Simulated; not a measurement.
**HF on a Si(100) slab cut from the Fd-3m phase: a line through a two-coordinate scan**

How does the energy of HF on a Si(100) slab cut from the Fd-3m phase (16 atoms of substrate and one adsorbate in a 2 × 2 cell) vary with distance F17-H18, at height of the HF axis above the plane of Si13 = 1.44 Å?

Program: an electronic-structure code. Level of theory: DFT PBE, scalar-relativistic, plane waves, PAW. These are calculated values, not measurements.

15 further runs of the same task are left out: 1 that didn't finish, 14 set aside as unsound or not needed. Runs told in other sessions of the task aren't counted.

**1. Starting point**

It takes space group Pm (No. 6, monoclinic). The conventional cell has a = 7.735 Å, b = 7.735 Å, c = 22.112 Å, α = 90.00°, β = 90.00°, γ = 90.00°. Si (site symmetry m) has 2 Si at 2.37 Å in its first shell of neighbours. Si (site symmetry 1) has 4 Si at 2.37 to 2.39 Å in its first shell of neighbours. Si (site symmetry 1) is surrounded by 4 Si at 2.35 to 2.39 Å. Only part of the 14 independent sites is listed.

As a file:

```xyz
18
Lattice="7.7351 0.0000 0.0000 0.0000 7.7351 0.0000 0.0000 0.0000 22.1115" Properties=species:S:1:pos:R:3 pbc="T T T"
Si    0.0000    1.9338    4.0000
Si    0.0000    5.8013    4.0000
Si    3.8675    1.9338    4.0000
Si    3.8675    5.8013    4.0000
Si    0.0000    0.0000    5.3674
Si    0.0000    3.8675    5.3674
Si    3.8675    0.0000    5.3674
Si    3.8675    3.8675    5.3674
Si    1.9338    0.0000    6.7705
Si    1.9338    3.8675    6.7705
Si    5.8013    0.0000    6.7705
Si    5.8013    3.8675    6.7705
Si    1.9338    1.9338    8.1115
Si    1.9338    5.8013    8.1115
Si    5.8013    1.9338    8.1115
Si    5.8013    5.8013    8.1115
F     1.4688    1.9338    9.5515
H     2.3988    1.9338    9.5515
```

This is the geometry of the first run shown, built on a cell relaxed beforehand with the same method.

**2. What is varied**

Atoms count from 1 in the order of the input.

HF lies flat over one site of a rigid substrate while its bond length and height are varied.

- distance F17-H18: 8 values from 0.830 to 2.830 Å
- height of the HF axis above the plane of Si13: 8 values from 0.80 to 3.60 Å

Nothing else is relaxed. Points are written as (first, second).

**3. The run at (0.930 Å, 1.44 Å)**

The cell repeats along c, and a dipole correction in the vacuum removes the field between the copies.

File input.yaml:

```yaml
crystal:
  lattice:
    - [7.7350714036, 0.0, 0.0]
    - [0.0, 7.7350714036, 0.0]
    - [0.0, 0.0, 22.1115149105]
  atoms:
    - { symbol: Si, position: [0.0, 0.25, 0.1809012189] }
    - { symbol: Si, position: [0.0, 0.75, 0.1809012189] }
    - { symbol: Si, position: [0.5, 0.25, 0.1809012189] }
    - { symbol: Si, position: [0.5, 0.75, 0.1809012189] }
    - { symbol: Si, position: [0.0, 0.0, 0.2427414125] }
    - { symbol: Si, position: [0.0, 0.5, 0.2427414125] }
    - { symbol: Si, position: [0.5, 0.0, 0.2427414125] }
    - { symbol: Si, position: [0.5, 0.5, 0.2427414125] }
    - { symbol: Si, position: [0.25, 0.0, 0.3061985321] }
    - { symbol: Si, position: [0.25, 0.5, 0.3061985321] }
    - { symbol: Si, position: [0.75, 0.0, 0.3061985321] }
    - { symbol: Si, position: [0.75, 0.5, 0.3061985321] }
    - { symbol: Si, position: [0.25, 0.25, 0.3668457337] }
    - { symbol: Si, position: [0.25, 0.75, 0.3668457337] }
    - { symbol: Si, position: [0.75, 0.25, 0.3668457337] }
    - { symbol: Si, position: [0.75, 0.75, 0.3668457337] }
    - { symbol: F, position: [0.1898842007, 0.25, 0.4319701725] }
    - { symbol: H, position: [0.3101157993, 0.25, 0.4319701725] }
basis:
  ecutwfc: 420
kpoints:
  mp_grid: { grid: [4, 4, 1] }
hamiltonian:
  xc: pbe
  pseudopotentials: { kind: paw, paw: { folder: soft_1 } }
scf:
  occupations: { method: gaussian, width: 0.05 }
output:
  forces: true
  eigenvalues: true
  write_density: true
  write_potential: true
  elf: true
  volumetric_format: npy
efield:
  axis: 3
  dipole_correction: true
  ramp_width: 0.04
```

Run with:

```sh
$ dft run input.yaml --threads 1 --pin off --max-ram 3072MiB --backend cpu --events-out ev --progress --plain --runs-dir out
```

The program printed:

```text
Warning: RAYON_NUM_THREADS=1 ignored (pool sized by the plan → 1); use --threads N
Engine: dft, aarch64-unknown-linux-gnu
Pseudopotentials: kind: paw
Pseudopotential: Si, paw, valence charge 4, recommended cutoff 420 eV (normal), <dir>
Pseudopotential: F, paw, valence charge 7, recommended cutoff 420 eV (normal), <dir>
Pseudopotential: H, paw, valence charge 1, recommended cutoff 420 eV (normal), <dir>
Functional definition: PBE
  parameter kappa = 0.804
  parameter beta = 0.06672455060314922
  exchange = pbe_x(kappa = kappa, mu = beta*pi^2/3)
  correlation = pbe_c(beta = beta)
Crystal: 18 atoms, lattice volume = 1322.961 Å³
Basis set: ecut = 420 eV, 25797 PW (Γ), exchange–correlation on 108×108×300 points (8 copies of the dense FFT grid, shifted against one another)
Bands: 54, of which v1, the nominal top of the filled ones, is band 36 counted from 1 (35 counted from 0)
Symmetry: 2 space group operations
Space group: Pm (ITA 6), of the structure as read, at distance tolerance 1.1e-4 Å
k-points: 9 of 16 (time reversal used)
Non-local potential: Si, projectors of the file, l = 0: 2, l = 1: 2, l = 2: 1
Non-local potential: F, projectors of the file, l = 0: 2, l = 1: 2, l = 2: 1
Non-local potential: H, projectors of the file, l = 0: 2, l = 1: 1
PAW form: soft (Blöchl's): semilocal exchange-correlation on the pseudo side does not see the compensation charge
PAW one-centre angular grid: Si, 110 points (default); XC on 64 Gauss nodes
PAW one-centre angular grid: F, 110 points (default); XC on 64 Gauss nodes
PAW one-centre angular grid: H, 110 points (default); XC on 64 Gauss nodes
Initial density: superposition of atomic densities (neutral atoms: chi_scale 0, normalization atom)
Initial wavefunctions: pseudopotential atomic-orbital guess
Functional: x = pbe(κ = 0.804, μ = 0.2195149727645171), c = pbe(β = 0.06672455060314922)
SCF iter   1: F=—  HF=-10982.191388 eV  |F-HF|=—  |Δ(HF+E_count)|=         —  Δρ=2.27e-2  dr2=1.17e1  ethr=3.10e-3  p=-0.000 e·Å  D=-1.13e-7 V/Å  ΔV_dip=0.00 eV  dr2_dipole=3.61e-1  V_vac-E_F(+/−)=6.10/6.10 eV  ⟨swp⟩=9.9  Hψ=3111  notcnv=0  defer=20
efield: sawtooth ramp at fractional position 0.7864 (placed from the atoms, in the widest stretch of the axis that holds none; the zero of the levels goes with the place), width 0.0400; the density the first Hamiltonian is built on has a dipole p = -0.000 e·Å; the dipole correction subtracts the counter field D = -1.13e-7 V/Å, which shifts the + side's vacuum level by +0.00 eV against the − side's; the planar-averaged density in the ramp window peaks in size at 2.2e-7 e/Å³
preconditioner: auto → LDOS  [metal: Δε(μ)=0.012 eV  Ē_g=7.532 eV  σ=0.050 eV  W_gap=0.13  n_scr=102 (ndim 8)  ℏωp=8.5 eV  f_vac=0.597  D(μ)=8.40/eV (n_scr^D=26)  β→1.0]
SCF iter   2: F=—  HF=-10979.517880 eV  |F-HF|=—  |Δ(HF+E_count)|=    2.67e0  Δρ=7.48e-3  dr2=1.09e0  ethr=3.10e-3  p=0.275 e·Å  D=3.77e-2 V/Å  ΔV_dip=-0.83 eV  dr2_dipole=6.06e-3  V_vac-E_F(+/−)=4.60/5.43 eV  ⟨swp⟩=4.4  Hψ=1155  notcnv=0  defer=98
SCF iter   3: F=—  HF=-10979.480372 eV  |F-HF|=—  |Δ(HF+E_count)|=   3.75e-2  Δρ=3.54e-3  dr2=3.83e-1  ethr=1.51e-3  p=0.317 e·Å  D=4.33e-2 V/Å  ΔV_dip=-0.96 eV  dr2_dipole=1.38e-3  V_vac-E_F(+/−)=4.42/5.38 eV  ⟨swp⟩=4.3  Hψ=859  notcnv=0  defer=98
SCF iter   4: F=—  HF=-10979.405641 eV  |F-HF|=—  |Δ(HF+E_count)|=   7.47e-2  Δρ=5.94e-4  dr2=8.02e-3  ethr=5.33e-4  p=0.312 e·Å  D=4.26e-2 V/Å  ΔV_dip=-0.94 eV  dr2_dipole=7.19e-6  V_vac-E_F(+/−)=4.42/5.37 eV  ⟨swp⟩=3.2  Hψ=838  notcnv=0  defer=98
SCF iter   5: F=—  HF=-10979.405986 eV  |F-HF|=—  |Δ(HF+E_count)|=   3.45e-4  Δρ=2.06e-4  dr2=1.19e-3  ethr=1.11e-5  p=0.313 e·Å  D=4.28e-2 V/Å  ΔV_dip=-0.95 eV  dr2_dipole=3.21e-6  V_vac-E_F(+/−)=4.40/5.35 eV  ⟨swp⟩=2.0  Hψ=778  notcnv=0  defer=98
SCF iter   6: F=—  HF=-10979.406158 eV  |F-HF|=—  |Δ(HF+E_count)|=   1.71e-4  Δρ=6.87e-5  dr2=1.39e-4  ethr=1.65e-6  p=0.312 e·Å  D=4.27e-2 V/Å  ΔV_dip=-0.94 eV  dr2_dipole=4.56e-7  V_vac-E_F(+/−)=4.40/5.34 eV  ⟨swp⟩=2.0  Hψ=687  notcnv=0  defer=98
SCF iter   7: F=—  HF=-10979.406193 eV  |F-HF|=—  |Δ(HF+E_count)|=   3.55e-5  Δρ=2.95e-5  dr2=1.91e-5  ethr=1.93e-7  p=0.312 e·Å  D=4.27e-2 V/Å  ΔV_dip=-0.94 eV  dr2_dipole=5.87e-7  V_vac-E_F(+/−)=4.40/5.34 eV  ⟨swp⟩=2.3  Hψ=627  notcnv=0  defer=98
SCF iter   8: F=—  HF=-10979.406367 eV  |F-HF|=—  |Δ(HF+E_count)|=   1.73e-4  Δρ=1.01e-5  dr2=2.62e-6  ethr=2.66e-8  p=0.312 e·Å  D=4.27e-2 V/Å  ΔV_dip=-0.94 eV  dr2_dipole=4.62e-8  V_vac-E_F(+/−)=4.40/5.34 eV  ⟨swp⟩=2.0  Hψ=760  notcnv=0  defer=98
SCF iter   9: F=—  HF=-10979.406368 eV  |F-HF|=—  |Δ(HF+E_count)|=   1.09e-6  Δρ=2.93e-6  dr2=2.37e-7  ethr=3.64e-9  p=0.312 e·Å  D=4.27e-2 V/Å  ΔV_dip=-0.94 eV  dr2_dipole=1.98e-8  V_vac-E_F(+/−)=4.40/5.34 eV  ⟨swp⟩=2.1  Hψ=599  notcnv=0  defer=98
SCF iter  10: F=-10979.406368 eV  HF=-10979.406368 eV  |F-HF|=5.20e-8  |Δ(HF+E_count)|=   1.73e-7  Δρ=7.75e-7  dr2=1.20e-8  ethr=1.39e-10  p=0.312 e·Å  D=4.27e-2 V/Å  ΔV_dip=-0.94 eV  dr2_dipole=4.59e-12  V_vac-E_F(+/−)=4.40/5.34 eV  ⟨swp⟩=27.6  Hψ=5553  notcnv=0
SCF 1 converged in 10 iterations: F = -10979.406368 eV  dr2 = 1.20e-8
WARN: The output density's exchange-correlation potential varies sharply where the density is thin. Do not read a vacuum level from v_tot or v_xc, or from such a field of the output density. On a cell that repeats whose density bears no net charge and no dipole along the vacuum's axis use v_es (v_loc + v_h of the components); under efield.dipole_correction with no amplitude use v_es + v_field, which holds any external_charges[].barrier, or the levels of the report's work_function block, which leave it out; under a non-zero efield.amplitude the vacuum is tilted and has no level; on a cell that repeats and bears such a dipole with no correction it is tilted too, and efield.dipole_correction with no amplitude gives each side of its ramp a level where efield: is served; in a cell that repeats whose density bears a net charge (total_charge, or a fill off its count) it is curved and has none; of a slab under crystal.periodic whose density bears no net charge use v_es, which has a level on each side, short of where the two are joined; of another it falls or rises all the way out and has none; of a slab beside external_charges read slab_vacuum_level instead, which it has where they leave it neutral. The grid or the basis barely resolves most such structure, and the values can differ between equally converged runs; as a rule a tighter scf.convergence.dr2_threshold does not remove it. Where the density itself ripples (under the LDA too) a higher basis.ecutwfc lessens it. The files hold the spikes' plane waves up to the density's cutoff. Files: v_tot_of_output_density and the like, and their columns of v_z.tsv (output.write_potential); v_xc_of_output_density and the like, and their columns of v_comp_z.tsv (output.write_potential_components). Measured: with its Gaussian average of σ = 0.25 Å subtracted twice, the exchange-correlation potential is over 0.1 eV at 18 of the grid points where the equally averaged density (valence and model cores) is under 1e-3 e/Å³, and 0.182 eV at the most among them, at an averaged density of 9.9e-4 e/Å³. The input density's (outcome.potential() and, of a run that writes arrays, v_tot and v_xc) is over 0.1 eV, so measured, at 18 points of its own thin density, 0.182 eV at the most. See output.write_potential in the manual, Limitations
SCF converged after 10 iterations
Free energy (F): -10979.406368 eV
Harris-Foulkes:  -10979.406368 eV  (|F-HF|=5.20e-8)
Internal energy: -10979.396787 eV  (E = F + TS)
E sigma→0 (E₀):  -10979.401578 eV
Entropy (-TS):   -0.009581 eV (-0.532 meV/atom)
Fermi energy:    -2.077337 eV
Dipole field:    D = 0.042668 V/Å  (p = 0.311954 e·Å, saw-weighted, corrected)
Work function:   Φ+ = 4.3954 eV   Φ− = 5.3389 eV
Levels:          The Fermi level and band energies are counted from a zero that moves with the ramp; work functions are not
--- Per-component energies (eV) ---
  E_band       = -559.333201
  E_kinetic    = 831.227866
  E_local      = -16059.451437  (includes V_loc(G=0)·N_el)
  E_nonlocal   = 453.769020
  E_hartree    = 7577.892630
  E_xc         = -969.863879
  E_vxc        = -846.989211  (∫ρ·V_xc dr)
  E_paw        = -8385.669178  (= ΣΔE_a)
  E_vpaw       = -94.684974  (= ΣTr[D̂ρ^β])
  E_aug_tail   = 0.000328  (compensation charges beyond the density's cutoff)
  E_efield     = 0.006655  (sawtooth field / dipole correction)
  E_vefield    = 1.013963  (∫n·V_field dr)
  E_ewald      = 5572.691208
  E_smearing   = -0.009581  (= −TS)
  E_closure    = -0.000000  (closes the sum)
  Σ components = -10979.406368   (vs F -10979.406368, Δ=0.00e0)
--- Forces (eV/Å), atoms counted from 1 ---
  atom   1  Si     0.09450039     0.00000000     0.23172277
  atom   2  Si    -0.09233191     0.00000000     0.15477289
  atom   3  Si    -0.07810892     0.00000000     0.18900070
  atom   4  Si     0.16529349     0.00000000     0.07957675
  atom   5  Si    -0.03682262    -0.10346754    -0.23925638
  atom   6  Si    -0.03682262     0.10346754    -0.23925638
  atom   7  Si    -0.14493996     0.01451685    -0.08355766
  atom   8  Si    -0.14493996    -0.01451685    -0.08355766
  atom   9  Si    -0.19515152    -0.27717008     0.17290110
  atom  10  Si    -0.19515152     0.27717008     0.17290110
  atom  11  Si    -0.06144275    -0.09907152     0.04332322
  atom  12  Si    -0.06144275     0.09907152     0.04332322
  atom  13  Si     3.13841919     0.00000000   -11.94530866
  atom  14  Si    -0.00024653     0.00000000     0.06936767
  atom  15  Si    -0.32034876     0.00000000     0.07228741
  atom  16  Si     0.04998937     0.00000000     0.00744329
  atom  17  F     -9.73050715     0.00000000     8.73196983
  atom  18  H      7.65007439     0.00000000     2.62235191
  max |Σ_I F_I| component: 1.99e-5 eV/Å
--- Band table (eV; the first three rows and the last of 9) ---
  k-point 0: bands = ["-33.9198", "-16.2036", "-14.7140", "-12.8528", "-12.7490", "-11.4820", "-11.2618", "-11.1920", "-10.6855", "-9.5838", "-9.5539", "-9.4516", "-8.8270", "-8.6136", "-8.6091", "-7.9430", "-7.4036", "-7.1426", "-6.9925", "-5.0265", "-4.9682", "-4.2956", "-4.0607", "-3.9360", "-3.8520", "-3.7221", "-3.5496", "-3.4220", "-3.3669", "-3.1284", "-3.0503", "-2.9849", "-2.9013", "-2.6579", "-2.1580", "-2.0206", "-1.8539", "-1.6673", "-1.3738", "-1.0248", "-0.6453", "-0.3279", "-0.2243", "0.1327", "0.3623", "0.5154", "0.5684", "0.6238", "0.6511", "0.7626", "0.8122", "1.1873", "1.5454", "1.8943"]
  k-point 1: bands = ["-33.9198", "-16.2036", "-14.7125", "-12.7847", "-12.6965", "-11.8303", "-11.1259", "-11.0557", "-10.5449", "-10.0941", "-10.0174", "-9.4397", "-9.0581", "-7.9782", "-7.9414", "-7.5233", "-7.1216", "-7.0917", "-6.9341", "-5.1934", "-5.1363", "-4.8423", "-4.6796", "-4.2177", "-4.1123", "-4.0328", "-3.7523", "-3.2082", "-3.1626", "-3.0952", "-2.9860", "-2.9703", "-2.9102", "-2.6677", "-2.3719", "-2.2857", "-2.0276", "-1.6796", "-1.5134", "-1.1104", "-0.5665", "-0.0926", "0.2471", "0.3218", "0.4641", "0.6060", "1.0231", "1.0545", "1.2187", "1.4465", "1.5766", "1.7034", "1.7395", "1.7803"]
  k-point 2: bands = ["-33.9198", "-16.2036", "-14.7110", "-12.7734", "-12.3557", "-12.3506", "-10.7628", "-10.6955", "-10.6685", "-10.6370", "-10.1513", "-10.0740", "-8.1925", "-8.0848", "-7.3075", "-7.2683", "-7.2385", "-7.0414", "-5.7036", "-5.6200", "-5.1519", "-5.1028", "-5.0513", "-5.0186", "-4.9576", "-4.9480", "-3.5224", "-3.4977", "-2.9556", "-2.7724", "-2.7632", "-2.7191", "-2.7024", "-2.5328", "-2.2115", "-2.2111", "-2.1098", "-2.0550", "-2.0367", "-1.3505", "-0.2805", "-0.2473", "0.2199", "0.2351", "0.7583", "0.7688", "1.1080", "1.3286", "1.7293", "1.8038", "1.9489", "1.9653", "2.1707", "2.2216"]
  k-point 8: bands = ["-33.9198", "-16.2039", "-14.7102", "-12.7625", "-11.9005", "-11.8895", "-11.8693", "-11.8622", "-10.0911", "-10.0826", "-10.0450", "-9.9376", "-7.8893", "-7.8500", "-7.8249", "-7.6107", "-6.2024", "-6.1727", "-6.1592", "-6.0357", "-5.0748", "-5.0732", "-4.9769", "-4.9768", "-4.9091", "-4.8986", "-4.8861", "-4.7769", "-2.8511", "-2.6556", "-2.6104", "-2.5675", "-2.4104", "-2.3888", "-2.3492", "-2.2066", "-1.6085", "-1.4926", "-1.4806", "-1.3208", "-1.1699", "-1.1181", "-1.1042", "-0.3606", "1.4845", "1.8108", "1.8115", "1.8818", "2.1458", "2.2718", "2.3168", "2.3788", "2.4145", "2.4422"]
```

Run time: 86 s. Hardware: 1 thread of Arm Neoverse V2, shared host; peak memory 1.2 GiB.

Read from this run: work function 4.40 eV (top face), 5.34 eV (bottom face); dipole along +c 0.312 e·Å per cell.

Plane-averaged electrostatic potential energy of an electron across the slab, counted from the Fermi level:

(z (Å), V (eV)): (0.00, 5.34), (0.29, 5.34), (0.59, 5.34), (0.88, 5.33), (1.18, 5.32), (1.47, 5.30), (1.77, 5.25), (2.06, 5.15), (2.36, 4.93), (2.95, 3.50), (3.24, 1.48), (3.54, -1.60), (3.83, -3.00), (4.13, -3.49), (4.42, -3.61), (4.72, -3.23), (5.01, -3.61), (5.31, -3.43), (5.60, -3.53), (5.90, -3.11), (6.19, -3.01), (6.49, -3.63), (6.78, -3.55), (7.08, -3.82), (7.37, -3.57), (7.96, -3.71), (8.25, -3.30), (8.55, -2.20), (8.84, 0.59), (9.14, 1.99), (9.43, 2.24), (9.73, 2.71), (10.02, 3.57), (10.32, 4.17), (10.61, 4.31), (10.91, 4.36), (11.20, 4.38), (11.50, 4.39), (11.79, 4.39), (12.09, 4.39), (12.38, 4.39), (12.97, 4.40), (13.27, 4.40), (13.56, 4.40), (13.86, 4.40), (14.15, 4.40), (14.45, 4.40), (14.74, 4.40), (15.04, 4.40), (15.33, 4.40)

Density in a lattice plane of the grid's cell (edges 7.74 and 22.11 Å, at 0.250 of the third edge), which holds Si and F and H.

Ten even steps from ' ' (0.00 e/Å³) to '@' (2.07 e/Å³):
```
                
                
                
                
                
                
                
                
                
                
  ##@@          
  ::==..    ..  
  ......    ....
                
                
..      ..      
..      ..      
                
                
                
```
Columns run along the first of these edges and rows up along the second, over one cell in 8 and 20 even steps from the bottom left corner. Atoms in the plane (fractional): Si at (0.00, 0.18), Si at (0.50, 0.18), Si at (0.25, 0.37), Si at (0.75, 0.37), F at (0.19, 0.43), H at (0.31, 0.43).

ELF in the same plane.

Ten even steps from '0' (0.00) to '9' (0.93):
```
00000000
00000000
00000000
00000000
00000000
00000000
00000000
00000000
00000000
00000010
08853497
05595999
17472535
01200131
31013101
35153515
99299929
97079606
20002000
00000000
```
Columns run along the first of these edges and rows up along the second, over one cell in 8 and 20 even steps from the bottom left corner. Atoms in the plane (fractional): Si at (0.00, 0.18), Si at (0.50, 0.18), Si at (0.25, 0.37), Si at (0.75, 0.37), F at (0.19, 0.43), H at (0.31, 0.43).

Both are smooth fields of the valence electrons: close to the nuclei they are not physical.

The highest ELF values outside the cores: 0.97 beside Si, off the lines to its neighbours, 1.0 Å from Si; 0.95 on the Si–Si line, 1.1 Å from Si; 0.95 outside the outer layer, 1.1 Å from Si.

**4. The run at (1.099 Å, 1.44 Å)**

input.yaml, as its differences from that of step 3:

```diff
@@ -22,4 +22,4 @@
     - { symbol: Si, position: [0.75, 0.75, 0.3668457337] }
-    - { symbol: F, position: [0.1898842007, 0.25, 0.4319701725] }
-    - { symbol: H, position: [0.3101157993, 0.25, 0.4319701725] }
+    - { symbol: F, position: [0.1789599318, 0.25, 0.4319701725] }
+    - { symbol: H, position: [0.3210400682, 0.25, 0.4319701725] }
 basis:
@@ -36,6 +36,2 @@
   eigenvalues: true
-  write_density: true
-  write_potential: true
-  elf: true
-  volumetric_format: npy
 efield:
```

Run with:

```sh
$ dft run input.yaml --threads 1 --pin off --max-ram 3072MiB --backend cpu --events-out ev --progress --plain --runs-dir out
```

The program printed, cut to the lines that bear on the results:

```text
[...]
SCF converged after 10 iterations
Free energy (F): -10980.578095 eV
[...]
E sigma→0 (E₀):  -10980.573047 eV
Entropy (-TS):   -0.010097 eV (-0.561 meV/atom)
Fermi energy:    -2.206031 eV
Dipole field:    D = 0.027142 V/Å  (p = 0.198442 e·Å, saw-weighted, corrected)
Work function:   Φ+ = 4.7320 eV   Φ− = 5.3322 eV
Levels:          The Fermi level and band energies are counted from a zero that moves with the ramp; work functions are not
[...]
--- Forces (eV/Å), atoms counted from 1 ---
  atom   1  Si     0.10876822     0.00000000     0.24862640
  atom   2  Si    -0.13944256     0.00000000     0.12578033
  atom   3  Si    -0.11024364     0.00000000     0.20683820
  atom   4  Si     0.19208911     0.00000000     0.05925376
  atom   5  Si    -0.02425305    -0.13466424    -0.22137415
  atom   6  Si    -0.02425305     0.13466424    -0.22137415
  atom   7  Si    -0.13200514    -0.00493806    -0.09113163
  atom   8  Si    -0.13200514     0.00493806    -0.09113163
[...]
--- Band table (eV; the first three rows and the last of 9) ---
[...]
```

Run time: 60 s. Hardware: 1 thread of Arm Neoverse V2, shared host; peak memory 1.1 GiB.

From the log: work function 4.73 eV (top face), 5.33 eV (bottom face); dipole along +c 0.198 e·Å per cell.

[end of part 1 of 2]
